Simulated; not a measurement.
# TiSi: substituted relatives, part 2 of 4

The structure type of TiSi is kept and its elements are changed: Si → C; Si → C, Ti → Zr. Wanted are volume, gap and formation energy of each.

DFT PBEsol, scalar-relativistic, plane waves, PAW. The steps go on from the part before.

## (4) Rough relaxation on the coarse mesh (TiC)

File input.yaml:

```yaml
crystal:
  lattice:
    - [3.2831203165, 0.0, 0.0]
    - [0.0, 6.909963941, 0.0]
    - [0.0, 0.0, 3.7774007511]
  atoms:
    - { symbol: Ti, position: [0.0, 0.5, 0.0507574436] }
    - { symbol: Ti, position: [0.5, 0.5, 0.5507434951] }
    - { symbol: Ti, position: [0.5, 0.0, 0.5507465107] }
    - { symbol: Ti, position: [0.0, 0.0, 0.0507528495] }
    - { symbol: C, position: [0.0, 0.7499993708, 0.5507483869] }
    - { symbol: C, position: [0.0, 0.2500006292, 0.5507483869] }
    - { symbol: C, position: [0.5, 0.2499997024, 0.0507514638] }
    - { symbol: C, position: [0.5, 0.7500002976, 0.0507514638] }
basis:
  ecutwfc: 420
kpoints:
  mp_grid: { grid: [6, 4, 6] }
hamiltonian:
  xc: pbesol
scf:
  occupations: { method: gaussian, width: 0.1 }
output:
  forces: true
  stress: true
  eigenvalues: true
relax:
  adjacent_minimum: "off"
  f_tol: 0.05
  max_steps: 60
  cell: { stress_tol: 0.5 }
```

Launch:

```sh
> dft run input.yaml --threads 2 --pin off --max-ram 5120MiB --backend cpu --events-out ev --progress --plain --runs-dir out
```

Log:

```text
Warning: the atoms were moved onto the symmetric positions of the space group found under crystal.symmetry.tolerance 1.0e-5 (fractional; no operation is sought that the atoms, as they stand in a round, miss by more than twice it, and no atom is moved by as much as it), and the run uses the moved positions. Before a round's move an operation carried an atom to 5.62e-5 Å from where it should land, the largest such distance. Atom 0 (counting from 0) moved farthest, by 2.81e-5 Å; the longest move in fractions of the cell, of whichever atom, is 0.74 of the tolerance, in 1 round. To run the atoms as typed, lower crystal.symmetry.tolerance until the operations that they miss are no longer found, or set crystal.symmetry.detect: false (a key that needs symmetry detection or time reversal refuses this as the deck is read). The positions used, in the order of the run's atom list: position: [0.0, 0.5, 0.05075000003750001]; position: [0.5, 0.5, 0.5507500000375]; position: [0.5, 0.0, 0.5507500000375]; position: [0.0, 0.0, 0.05075000003750001]; position: [0.0, 0.75, 0.5507500000375]; position: [0.0, 0.25, 0.5507500000375]; position: [0.5, 0.25, 0.05075000003750002]; position: [0.5, 0.75, 0.05075000003750002];
Warning: RAYON_NUM_THREADS=2 ignored (pool sized by the plan → 2); use --threads N
Engine: dft, aarch64-unknown-linux-gnu
Pseudopotentials: kind: paw
Pseudopotential: Ti, paw, valence charge 12, recommended cutoff 420 eV (normal), Ti.paw
Pseudopotential: C, paw, valence charge 4, recommended cutoff 420 eV (normal), C.paw
Functional definition: PBEsol
  exchange = pbesol_x
  correlation = pbesol_c
Crystal: 8 atoms, lattice volume = 85.695 Å³
Basis set: ecut = 420 eV, 1677 PW (Γ), exchange–correlation on 48×96×54 points (8 copies of the dense FFT grid, shifted against one another)
Bands: 40, of which v1, the nominal top of the filled ones, is band 32 counted from 1 (31 counted from 0)
Symmetry: 32 space group operations
Space group: Cmmm (ITA 65), of the structure as read, at distance tolerance 4.4e-5 Å
k-points: 48 of 144
Non-local potential: Ti, projectors of the file, l = 0: 3, l = 1: 2, l = 2: 3, l = 3: 1
Non-local potential: C, projectors of the file, l = 0: 2, l = 1: 2, l = 2: 1
PAW form: soft (Blöchl's): semilocal exchange-correlation on the pseudo side does not see the compensation charge
PAW frozen core: Ti, regenerated for the run's functional, and the local potential with it (the file was generated under x = pbe(κ = 0.804, μ = 0.2195149727645171), c = pbe(β = 0.06672455060314922))
PAW frozen core: C, regenerated for the run's functional, and the local potential with it (the file was generated under x = pbe(κ = 0.804, μ = 0.2195149727645171), c = pbe(β = 0.06672455060314922))
PAW one-centre angular grid: Ti, 590 points (default); XC on 64 Gauss nodes
PAW one-centre angular grid: C, 110 points (default); XC on 64 Gauss nodes
Initial density: superposition of atomic densities (neutral atoms: chi_scale 0, normalization atom), corrected by the library's trained network
Initial wavefunctions: pseudopotential atomic-orbital guess
Functional: x = pbesol(κ = 0.804, μ = 0.12345679012345678), c = pbesol(β = 0.046)
SCF iter   1: F=—  HF=-10878.250091 eV  |F-HF|=—  |Δ(HF+E_count)|=         —  Δρ=1.07e-2  dr2=6.79e-2  ethr=1.77e-3  ⟨swp⟩=4.2  Hψ=7167  notcnv=0
preconditioner: auto → Kerker (q_TF=auto, 2.599 Å⁻¹)  [metal: Δε(μ)=0.079 eV  Ē_g=6.240 eV  σ=0.100 eV  W_gap=0.41  n_scr=24 (ndim 8)  ℏωp=22.7 eV  f_vac=0.000  D(μ)=2.45/eV (n_scr^D=16)]
SCF iter   2: F=—  HF=-10878.228877 eV  |F-HF|=—  |Δ(HF+E_count)|=   2.12e-2  Δρ=5.15e-3  dr2=1.66e-2  ethr=1.06e-4  ⟨swp⟩=3.0  Hψ=3929  notcnv=0  defer=124
SCF iter   3: F=—  HF=-10878.223686 eV  |F-HF|=—  |Δ(HF+E_count)|=   5.19e-3  Δρ=7.15e-4  dr2=3.12e-4  ethr=2.60e-5  ⟨swp⟩=3.0  Hψ=3333  notcnv=0  defer=124
SCF iter   4: F=—  HF=-10878.223657 eV  |F-HF|=—  |Δ(HF+E_count)|=   2.90e-5  Δρ=1.62e-4  dr2=2.77e-5  ethr=4.88e-7  ⟨swp⟩=2.0  Hψ=2281  notcnv=0  defer=124
SCF iter   5: F=—  HF=-10878.223513 eV  |F-HF|=—  |Δ(HF+E_count)|=   1.44e-4  Δρ=4.26e-5  dr2=2.15e-6  ethr=4.33e-8  ⟨swp⟩=2.2  Hψ=2269  notcnv=0  defer=124
SCF iter   6: F=-10878.223512 eV  HF=-10878.223512 eV  |F-HF|=4.02e-8  |Δ(HF+E_count)|=   6.17e-7  Δρ=1.02e-5  dr2=8.44e-8  ethr=1.56e-10  ⟨swp⟩=7.4  Hψ=7619  notcnv=0
SCF 1 converged in 6 iterations: F = -10878.223512 eV  dr2 = 8.44e-8
relax step   1: F+E_penalty+E_count = -10878.22351222 eV  Δ(F+E_penalty+E_count) = +0.000e0 eV  max|allowed force component| = 4.653e-25 eV/Å  Δτ_max = 0.0000 Å  P = -20.353 GPa  Ω = 85.695 Å³  (6 SCF iters, dr2 threshold 1.00e-7 eV, accepted)
Crystal: 8 atoms, lattice volume = 82.243 Å³
Basis set: ecut = 420 eV, 1627 PW (Γ), exchange–correlation on 48×96×54 points (8 copies of the dense FFT grid, shifted against one another)
Initial density: handed on by an earlier stage of this run
Initial wavefunctions: those handed on with the density
iter 1 solved again at ethr=1.03e-3 eV; its pass at ethr=3.10e-3 eV (dr2=6.61e-1 eV) is discarded
SCF iter   1: F=—  HF=-10880.046920 eV  |F-HF|=—  |Δ(HF+E_count)|=         —  Δρ=2.28e-2  dr2=6.73e-1  ethr=1.03e-3  ⟨swp⟩=1.1  Hψ=9437  notcnv=0
preconditioner: auto → Kerker (q_TF=auto, 2.617 Å⁻¹)  [metal: Δε(μ)=0.061 eV  Ē_g=6.482 eV  σ=0.100 eV  W_gap=0.33  n_scr=24 (ndim 8)  ℏωp=23.2 eV  f_vac=0.000  D(μ)=2.59/eV (n_scr^D=16)]
SCF iter   2: F=—  HF=-10879.956971 eV  |F-HF|=—  |Δ(HF+E_count)|=   8.99e-2  Δρ=8.07e-3  dr2=8.68e-2  ethr=1.03e-3  ⟨swp⟩=2.5  Hψ=2719  notcnv=0
SCF iter   3: F=—  HF=-10879.942157 eV  |F-HF|=—  |Δ(HF+E_count)|=   1.48e-2  Δρ=1.60e-3  dr2=1.63e-3  ethr=1.36e-4  ⟨swp⟩=2.0  Hψ=2498  notcnv=0
SCF iter   4: F=—  HF=-10879.941936 eV  |F-HF|=—  |Δ(HF+E_count)|=   2.22e-4  Δρ=3.34e-4  dr2=6.93e-5  ethr=2.55e-6  ⟨swp⟩=2.3  Hψ=2671  notcnv=0  defer=1
SCF iter   5: F=—  HF=-10879.941799 eV  |F-HF|=—  |Δ(HF+E_count)|=   1.37e-4  Δρ=6.09e-5  dr2=4.21e-6  ethr=1.08e-7  ⟨swp⟩=2.3  Hψ=2682  notcnv=0  defer=1
SCF iter   6: F=-10879.941798 eV  HF=-10879.941798 eV  |F-HF|=4.53e-8  |Δ(HF+E_count)|=   4.74e-7  Δρ=1.11e-5  dr2=1.09e-7  ethr=1.25e-9  ⟨swp⟩=7.1  Hψ=7566  notcnv=0
SCF 2 converged in 6 iterations: F = -10879.941798 eV  dr2 = 1.09e-7
relax step   2: F+E_penalty+E_count = -10879.94179845 eV  Δ(F+E_penalty+E_count) = -1.718e0 eV  max|allowed force component| = 1.680e-25 eV/Å  Δτ_max = 0.0000 Å  P = -14.454 GPa  Ω = 82.243 Å³  energy of the carried Pulay correction = +5.664e-3 eV  (6 SCF iters, dr2 threshold 8.00e-7 eV, accepted)
Crystal: 8 atoms, lattice volume = 79.174 Å³
Basis set: ecut = 420 eV, 1579 PW (Γ), exchange–correlation on 48×96×54 points (8 copies of the dense FFT grid, shifted against one another)
iter 1 solved again at ethr=1.31e-3 eV; its pass at ethr=3.10e-3 eV (dr2=8.35e-1 eV) is discarded
SCF iter   1: F=—  HF=-10881.653675 eV  |F-HF|=—  |Δ(HF+E_count)|=         —  Δρ=2.70e-2  dr2=8.50e-1  ethr=1.31e-3  ⟨swp⟩=1.1  Hψ=9689  notcnv=0
preconditioner: auto → Kerker (q_TF=auto, 2.633 Å⁻¹)  [metal: Δε(μ)=0.023 eV  Ē_g=6.639 eV  σ=0.100 eV  W_gap=0.13  n_scr=24 (ndim 8)  ℏωp=23.6 eV  f_vac=0.000  D(μ)=1.61/eV (n_scr^D=8)]
SCF iter   2: F=—  HF=-10881.531613 eV  |F-HF|=—  |Δ(HF+E_count)|=   1.22e-1  Δρ=9.70e-3  dr2=1.07e-1  ethr=1.31e-3  ⟨swp⟩=2.5  Hψ=2763  notcnv=0
SCF iter   3: F=—  HF=-10881.510249 eV  |F-HF|=—  |Δ(HF+E_count)|=   2.14e-2  Δρ=2.22e-3  dr2=3.70e-3  ethr=1.67e-4  ⟨swp⟩=2.0  Hψ=2485  notcnv=0  defer=1
SCF iter   4: F=—  HF=-10881.509387 eV  |F-HF|=—  |Δ(HF+E_count)|=   8.63e-4  Δρ=5.21e-4  dr2=1.90e-4  ethr=5.78e-6  ⟨swp⟩=2.0  Hψ=2509  notcnv=0  defer=1
SCF iter   5: F=—  HF=-10881.509308 eV  |F-HF|=—  |Δ(HF+E_count)|=   7.82e-5  Δρ=8.51e-5  dr2=6.11e-6  ethr=2.97e-7  ⟨swp⟩=2.1  Hψ=2526  notcnv=0  defer=1
SCF iter   6: F=-10881.509308 eV  HF=-10881.509308 eV  |F-HF|=1.18e-7  |Δ(HF+E_count)|=   7.52e-7  Δρ=1.78e-5  dr2=2.34e-7  ethr=1.25e-9  ⟨swp⟩=7.3  Hψ=8524  notcnv=0
the search or the solves at the SCF's close seem to have found levels that the self-consistency loop had missed (the run counts 3). By its estimate they hold under 1e-12 electrons; where the run keeps them, the occupations were computed again with them
SCF 3 converged in 6 iterations: F = -10881.509308 eV  dr2 = 2.34e-7
relax step   3: F+E_penalty+E_count = -10881.50930759 eV  Δ(F+E_penalty+E_count) = -1.568e0 eV  max|allowed force component| = 2.585e-25 eV/Å  Δτ_max = 0.0000 Å  P = -6.615 GPa  Ω = 79.174 Å³  energy of the carried Pulay correction = +1.107e-2 eV  (6 SCF iters, dr2 threshold 8.00e-7 eV, accepted)
[... from here on, the SCF cycles and remarks between the steps are left out ...]
relax step   4: F+E_penalty+E_count = -10882.78816867 eV  Δ(F+E_penalty+E_count) = -1.279e0 eV  max|allowed force component| = 8.272e-25 eV/Å  Δτ_max = 0.0000 Å  P = +3.338 GPa  Ω = 76.897 Å³  energy of the carried Pulay correction = +1.567e-2 eV  (6 SCF iters, dr2 threshold 8.00e-7 eV, accepted)
relax step   5: F+E_penalty+E_count = -10883.23804786 eV  Δ(F+E_penalty+E_count) = -4.499e-1 eV  max|allowed force component| = 3.826e-24 eV/Å  Δτ_max = 0.0000 Å  P = -1.574 GPa  Ω = 79.347 Å³  energy of the carried Pulay correction = +1.266e-2 eV  (6 SCF iters, dr2 threshold 8.00e-7 eV, accepted)
relax step   6: F+E_penalty+E_count = -10883.35185562 eV  Δ(F+E_penalty+E_count) = -1.138e-1 eV  max|allowed force component| = 1.241e-24 eV/Å  Δτ_max = 0.0000 Å  P = +7.626 GPa  Ω = 78.547 Å³  energy of the carried Pulay correction = +1.477e-2 eV  (6 SCF iters, dr2 threshold 8.00e-7 eV, accepted)
relax step   7: F+E_penalty+E_count = -10883.40784182 eV  Δ(F+E_penalty+E_count) = -5.599e-2 eV  max|allowed force component| = 9.719e-24 eV/Å  Δτ_max = 0.0000 Å  P = -0.424 GPa  Ω = 80.691 Å³  energy of the carried Pulay correction = +1.144e-2 eV  (6 SCF iters, dr2 threshold 8.00e-7 eV, accepted)
relax step   8: F+E_penalty+E_count = -10883.40918195 eV  Δ(F+E_penalty+E_count) = -1.340e-3 eV  max|allowed force component| = 1.365e-23 eV/Å  Δτ_max = 0.0000 Å  P = -0.038 GPa  Ω = 80.461 Å³  energy of the carried Pulay correction = +1.174e-2 eV  (6 SCF iters, dr2 threshold 8.00e-7 eV, accepted)
relax step   9: F+E_penalty+E_count = -10883.48282377 eV  Δ(F+E_penalty+E_count) = -7.364e-2 eV  max|allowed force component| = 4.653e-25 eV/Å  Δτ_max = 0.0000 Å  P = +1.189 GPa  Ω = 80.461 Å³  stress off target by 3.25e0 GPa  SCF on the basis re-selected at this cell (its energy is not comparable with the rows above)  (6 SCF iters)
relax step  10: F+E_penalty+E_count = -10883.49409222 eV  Δ(F+E_penalty+E_count) = -1.127e-2 eV  max|allowed force component| = 1.254e-24 eV/Å  Δτ_max = 0.0000 Å  P = +0.223 GPa  Ω = 81.320 Å³  energy of the carried Pulay correction = -1.176e-3 eV  (6 SCF iters, dr2 threshold 8.00e-7 eV, accepted)
relax step  11: F+E_penalty+E_count = -10883.49297826 eV  Δ(F+E_penalty+E_count) = +1.114e-3 eV  max|allowed force component| = 6.979e-25 eV/Å  Δτ_max = 0.0000 Å  P = -0.795 GPa  Ω = 82.036 Å³  energy of the carried Pulay correction = -2.168e-3 eV  (6 SCF iters, dr2 threshold 8.00e-7 eV, rejected (line search))
relax step  12: F+E_penalty+E_count = -10883.49479962 eV  Δ(F+E_penalty+E_count) = -7.074e-4 eV  max|allowed force component| = 6.010e-25 eV/Å  Δτ_max = 0.0000 Å  P = -0.005 GPa  Ω = 81.580 Å³  energy of the carried Pulay correction = -1.518e-3 eV  (6 SCF iters, accepted)
Basis set: ecut = 420 eV, 1599 PW (Γ), exchange–correlation on 48×80×64 points (8 copies of the dense FFT grid, shifted against one another)
iter 1 solved again at ethr=1.44e-8 eV; its pass at ethr=3.10e-3 eV (dr2=9.21e-6 eV) is discarded
SCF iter   1: F=—  HF=-10883.496585 eV  |F-HF|=—  |Δ(HF+E_count)|=         —  Δρ=1.87e-4  dr2=1.13e-6  ethr=1.44e-8  ⟨swp⟩=3.4  Hψ=11641  notcnv=0
preconditioner: auto → Kerker (q_TF=auto, 2.620 Å⁻¹)  [metal: Δε(μ)=0.062 eV  Ē_g=6.414 eV  σ=0.100 eV  W_gap=0.31  n_scr=24 (ndim 8)  ℏωp=23.3 eV  f_vac=0.000  D(μ)=2.08/eV (n_scr^D=10)]
SCF iter   2: F=—  HF=-10883.496593 eV  |F-HF|=—  |Δ(HF+E_count)|=   8.00e-6  Δρ=9.51e-5  dr2=2.52e-7  ethr=1.77e-9  ⟨swp⟩=1.4  Hψ=2064  notcnv=0
iter 3 did not close the SCF: its close was put off for the readings that it lacked (scf_convergence_deferred on its scf_iter line)
SCF iter   3: F=-10883.496597 eV  HF=-10883.496597 eV  |F-HF|=1.57e-8  |Δ(HF+E_count)|=   4.39e-6  Δρ=7.04e-6  dr2=5.75e-9  ethr=3.94e-10  ⟨swp⟩=2.2  Hψ=2482  notcnv=0
iter 4 did not close the SCF: its close was put off for the readings that it lacked (scf_convergence_deferred on its scf_iter line)
SCF iter   4: F=-10883.496597 eV  HF=-10883.496597 eV  |F-HF|=2.36e-10  |Δ(HF+E_count)|=   1.85e-8  Δρ=8.43e-7  dr2=7.82e-11  ethr=8.99e-12  ⟨swp⟩=2.0  Hψ=2604  notcnv=0
iter 5 did not close the SCF: its close was put off for the readings that it lacked (scf_convergence_deferred on its scf_iter line)
SCF iter   5: F=-10883.496597 eV  HF=-10883.496597 eV  |F-HF|=3.64e-12  |Δ(HF+E_count)|=  2.40e-10  Δρ=9.28e-8  dr2=3.44e-12  ethr=1.00e-12  ⟨swp⟩=1.0  Hψ=1920  notcnv=0
SCF iter   6: F=-10883.496597 eV  HF=-10883.496597 eV  |F-HF|=5.46e-12  |Δ(HF+E_count)|=  5.46e-12  Δρ=1.86e-8  dr2=2.49e-13  ethr=1.00e-12  ⟨swp⟩=1.4  Hψ=4083  notcnv=0
SCF 13 converged in 6 iterations: F = -10883.496597 eV  dr2 = 2.49e-13
relax step  13: F+E_penalty+E_count = -10883.49659719 eV  Δ(F+E_penalty+E_count) = -1.798e-3 eV  max|allowed force component| = 8.716e-25 eV/Å  Δτ_max = 0.0000 Å  P = +0.027 GPa  Ω = 81.580 Å³  stress off target by 1.46e-1 GPa  SCF on the basis re-selected at this cell (its energy is not comparable with the rows above)  (6 SCF iters)
basis re-selected at this cell: Δ(F+E_penalty+E_count) = -1.798e-3 eV, ΔP = +0.031 GPa vs the last step (what re-selecting the basis moved, of the pressure what is left beyond the Pulay correction that the steps carried, after the strain that the cell walked since its last selection, with what the two solves' SCF thresholds leave and, on support functions, any second-order correction that the steps lacked; it is no measure of the basis error at this ecutwfc). The dense FFT grid was sized anew with the basis: this SCF ran on 24×40×32 points, the steps before it on 24×40×30, so part of this shift can come from that change (see relax.cell in the input reference). This SCF's stress stands 1.46e-1 GPa from its target on what of the cell is left free (relax.cell.stress_tol is 5.00e-1 GPa) and its largest allowed force component is 8.72e-25 eV/Å (relax.f_tol is 5.00e-2 eV/Å): within both
SCF converged after 6 iterations
Free energy (F): -10883.496597 eV
Harris-Foulkes:  -10883.496597 eV  (|F-HF|=5.46e-12)
Internal energy: -10883.486202 eV  (E = F + TS)
E sigma→0 (E₀):  -10883.491400 eV
Entropy (-TS):   -0.010395 eV (-1.299 meV/atom)
Fermi energy:    14.928539 eV
--- Per-component energies (eV) ---
  E_band       = -430.357188
  E_kinetic    = 1445.003383
  E_local      = -3136.923787  (includes V_loc(G=0)·N_el)
  E_nonlocal   = 139.621002
  E_hartree    = 1278.130992
  E_xc         = -583.298276
  E_vxc        = -731.032714  (∫ρ·V_xc dr)
  E_paw        = -4467.087258  (= ΣΔE_a)
  E_vpaw       = -703.287573  (= ΣTr[D̂ρ^β])
  E_aug_tail   = 0.000510  (compensation charges beyond the density's cutoff)
  E_ewald      = -5559.574707
  E_core_change = 0.641939  (= ΣΔE_core)
  E_smearing   = -0.010395  (= −TS)
  E_closure    = 0.000000  (closes the sum)
  Σ components = -10883.496597   (vs F -10883.496597, Δ=0.00e0)
--- Forces (eV/Å), atoms counted from 1 ---
  atom   1  Ti     0.00000000    -0.00000000    -0.00000000
  atom   2  Ti     0.00000000    -0.00000000     0.00000000
  atom   3  Ti     0.00000000     0.00000000     0.00000000
  atom   4  Ti     0.00000000    -0.00000000    -0.00000000
  atom   5  C      0.00000000    -0.00000000     0.00000000
  atom   6  C      0.00000000    -0.00000000    -0.00000000
  atom   7  C      0.00000000     0.00000000    -0.00000000
  atom   8  C      0.00000000    -0.00000000     0.00000000
  max |Σ_I F_I| component: 2.01e-24 eV/Å
--- Stress (GPa, compression-positive) ---
       -0.036357      -0.000000      -0.000000
        0.000000      -0.030245      -0.000000
       -0.000000      -0.000000       0.146312
  P = ⅓ Tr σ = 0.0266 GPa (0.266 kbar)
--- Band table (eV; the first three rows and the last of 48) ---
  k-point 0: bands = ["-41.5012", "-41.4445", "-41.3407", "-41.2901", "-18.3558", "-18.2816", "-18.1347", "-17.9256", "-17.8312", "-17.7529", "-17.6136", "-17.5870", "-17.5535", "-17.5350", "-17.4890", "-17.4712", "2.0542", "4.7002", "5.0111", "7.8413", "8.5767", "9.0410", "9.6083", "10.2618", "10.7061", "12.5259", "13.2701", "14.0654", "14.1568", "14.4487", "15.0159", "15.4605", "15.9720", "16.2013", "16.3313", "16.5133", "16.7486", "16.8313", "17.1303", "17.1496"]
  k-point 1: bands = ["-41.4905", "-41.4343", "-41.3516", "-41.3005", "-18.3069", "-18.2349", "-18.1208", "-17.9397", "-17.8118", "-17.7345", "-17.6413", "-17.6053", "-17.6046", "-17.5553", "-17.4974", "-17.4905", "2.2215", "4.7665", "4.7829", "7.0749", "8.7475", "9.6580", "10.0830", "10.4536", "10.8086", "12.3783", "13.3999", "14.1935", "14.2182", "14.5177", "15.0158", "15.2157", "15.3761", "15.6544", "16.0298", "16.5277", "16.8807", "16.9916", "17.1922", "17.5622"]
  k-point 2: bands = ["-41.4615", "-41.4063", "-41.3812", "-41.3291", "-18.1714", "-18.1059", "-18.0828", "-17.9782", "-17.7874", "-17.7586", "-17.7422", "-17.6838", "-17.6105", "-17.5826", "-17.5429", "-17.5203", "2.6937", "4.1455", "5.0401", "6.1729", "9.1686", "9.7185", "11.0527", "11.0994", "11.7826", "11.9988", "13.4096", "13.7640", "14.3257", "14.3780", "14.6134", "15.2246", "15.3098", "15.5862", "15.7197", "15.7924", "16.5683", "16.6950", "17.0180", "17.4110"]
  k-point 47: bands = ["-41.3736", "-41.3736", "-41.3736", "-41.3736", "-18.2278", "-18.2278", "-18.2278", "-18.2278", "-17.7565", "-17.7565", "-17.7565", "-17.7565", "-17.5889", "-17.5889", "-17.5889", "-17.5889", "5.1455", "5.1455", "5.1455", "5.1455", "9.8638", "9.8638", "9.8638", "9.8638", "12.3320", "12.3320", "12.3320", "12.3320", "13.0128", "13.0128", "13.0128", "13.0128", "16.6698", "16.6698", "16.6698", "16.6698", "17.4713", "17.4713", "17.4713", "17.4713"]
--- Relaxed structure (11 steps of the walk, 10 accepted, 2 SCFs on fresh bases) ---
  F+E_penalty+E_count = -10883.49659719 eV   max|allowed force component| = 8.716e-25 eV/Å   (the final SCF, on the basis selected at the relaxed cell)
  cell:  # Å, volume = 81.5798 Å³
    - [3.1326883306516846, 3.529468587916567e-35, -1.3893781107989026e-34]
    - [7.428451692990419e-35, 5.7348099580697305, -6.980386352778299e-34]
    - [-1.5985518084480699e-34, -3.8158978653276503e-34, 4.540945923079128]
  atoms:
    - { symbol: Ti, position: [-1.337286172016305e-36, 0.5, 0.0507500000375] }
    - { symbol: Ti, position: [0.5, 0.5, 0.5507500000374999] }
    - { symbol: Ti, position: [0.5, 4.805772605221947e-38, 0.5507500000374999] }
    - { symbol: Ti, position: [-9.36279341317975e-37, 2.4241507831650525e-38, 0.0507500000375] }
    - { symbol: C, position: [1.8421251285204456e-36, 0.7499999999999999, 0.5507500000374999] }
    - { symbol: C, position: [3.675299211712811e-36, 0.25, 0.5507500000374999] }
    - { symbol: C, position: [0.5, 0.25, 0.05075000003750002] }
    - { symbol: C, position: [0.5, 0.7499999999999999, 0.05075000003750002] }
```

Wall time 75 s (2 threads of Arm Neoverse V1, shared host); peak memory 0.45 GiB.

Step by step:

| step | E - E(step 1) (eV/cell) | largest force component (eV/Å) | pressure (GPa) | volume (Å³) |
| --- | --- | --- | --- | --- |
| 1 | 0.0000 | 0.0000 | -20.35 | 85.70 |
| 2 | -1.7183 | 0.0000 | -14.45 | 82.24 |
| 3 | -3.2858 | 0.0000 | -6.62 | 79.17 |
| 4 | -4.5647 | 0.0000 | 3.34 | 76.90 |
| 5 | -5.0145 | 0.0000 | -1.57 | 79.35 |
| 6 | -5.1283 | 0.0000 | 7.63 | 78.55 |
| 7 | -5.1843 | 0.0000 | -0.42 | 80.69 |
| 8 | -5.1857 | 0.0000 | -0.04 | 80.46 |
| 9 | -5.2593 | 0.0000 | 1.19 | 80.46 |
| 10 | -5.2706 | 0.0000 | 0.22 | 81.32 |
| 11 | -5.2695 | 0.0000 | -0.80 | 82.04 |
| 12 | -5.2713 | 0.0000 | 0.00 | 81.58 |
| 13 | -5.2731 | 0.0000 | 0.03 | 81.58 |

Step 1 is the start. Steps 9, 13 each repeat the geometry before them on a plane-wave basis chosen anew, so the energy can jump there without any move. Step 11 was tried and not accepted.

|  | before | after | change |
| --- | --- | --- | --- |
| a (Å) | 3.283 | 3.133 | -4.6 % |
| b (Å) | 6.910 | 5.735 | -17.0 % |
| c (Å) | 3.777 | 4.541 | +20.2 % |
| volume (Å³/atom) | 10.71 | 10.20 | -4.8 % |
| shortest distance (Å) | 2.383 | 2.123 | -10.9 % |
| space group (0.01 Å) | Cmmm | Cmmm | same |

The run keeps the 32 symmetry operations of the start, so it could not have lowered the symmetry.

(Continued in part 3 of 4.)
